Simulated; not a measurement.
# Nb2O5: the cost of one run

Computed with an electronic-structure code (DFT PBE, scalar-relativistic, plane waves, PAW, unless a step's input says otherwise).

27 further runs of the same task are left out: 27 set aside as unsound or not needed.

## (1) The structure to begin with

It takes space group C2/m (No. 12, monoclinic). The conventional cell has a = 12.974 Å, b = 3.844 Å, c = 4.029 Å, α = 90.00°, β = 90.65°, γ = 90.00°. Nb (site symmetry m) has 6 O at 1.78 to 2.25 Å as nearest neighbours. Around O (site symmetry m) lie 2 Nb at 1.78 to 2.25 Å. O (site symmetry 2/m) is surrounded by 2 Nb at 1.91 Å. Around O (site symmetry m) lie 3 Nb at 2.00 to 2.22 Å.

Coordinates:

```
CELL_PARAMETERS angstrom
6.48721 -1.92218 0.01072
6.48721 1.92218 0.01072
-0.05207 0.00000 4.02839
ATOMIC_POSITIONS crystal
Nb 0.85386 0.85386 0.93231
Nb 0.14614 0.14614 0.06769
O 0.85237 0.85237 0.49106
O 0.14763 0.14763 0.50894
O 0.00000 0.00000 0.00000
O 0.68467 0.68467 0.00388
O 0.31533 0.31533 0.99612
```

It goes back to an entry of the Materials Project, which need not be the stable form.

This cell was relaxed beforehand with the same method: volume 14.35 Å³/atom, gap on the mesh 2.35 eV.

## (2) Plan of the line

The energy is mapped over two normal modes frozen in (zone-centre modes of the cell shown).

- amplitude of mode 4 (122 cm⁻¹), largest displacement: 11 values from −0.202 to 0.202 Å
- amplitude of mode 12 (294 cm⁻¹), largest displacement: 11 values from −0.140 to 0.140 Å

Nothing else is relaxed (the cell and all other modes fixed). Energies count from the relaxed high-symmetry cell. Points are written as (first, second).

The modes come from a phonon run on the reference cell, made beforehand.

The patterns, per unit of each coordinate (Å):

```tsv
atom	x1	y1	z1	x2	y2	z2
Nb1	-0.040	0.000	0.999	0.107	0.000	0.012
Nb2	0.040	0.000	-0.999	0.107	0.000	0.012
O3	-0.218	0.000	0.888	-0.044	0.000	-0.018
O4	0.218	0.000	-0.888	-0.044	0.000	-0.018
O5	0.000	0.000	0.000	-0.271	0.000	0.963
O6	-0.134	0.000	-0.808	-0.441	0.000	-0.532
O7	0.134	0.000	0.808	-0.441	0.000	-0.532
```

## (3) Grid point (−0.202 Å, −0.112 Å)

input.yaml

```yaml
crystal:
  lattice:
    - [6.4872092579, -1.9221783285, 0.0107157237]
    - [6.4872092579, 1.9221783285, 0.0107157237]
    - [-0.0520718738, 0.0, 4.0283885796]
  atoms:
    - { symbol: Nb, position: [0.8533638085, 0.8533638085, 0.8818828291] }
    - { symbol: Nb, position: [0.1447893535, 0.1447893535, 0.1174687638] }
    - { symbol: O, position: [0.8559605021, 0.8559605021, 0.4470340267] }
    - { symbol: O, position: [0.1448071745, 0.1448071745, 0.5539855252] }
    - { symbol: O, position: [0.0022320928, 0.0022320928, -0.0267740017] }
    - { symbol: O, position: [0.6907733329, 0.6907733329, 0.0591310078] }
    - { symbol: O, position: [0.3169515063, 0.3169515063, 0.970388749] }
basis:
  ecutwfc: 520.0
kpoints:
  mp_grid: { grid: [8, 8, 8] }
hamiltonian:
  xc: pbe
  pseudopotentials: { kind: paw, paw: { folder: soft_1 } }
scf:
  occupations: { method: gaussian, width: 0.05 }
output:
  forces: true
  stress: true
  eigenvalues: true
```

Command:

```console
dft run input.yaml --threads 4 --pin off --max-ram 8192MiB --backend cpu --events-out ev --progress --plain --runs-dir out
```

What time and memory should one allow on 4 threads of Arm Neoverse V2, shared host?

About 15 s, with a peak of 0.79 GiB.
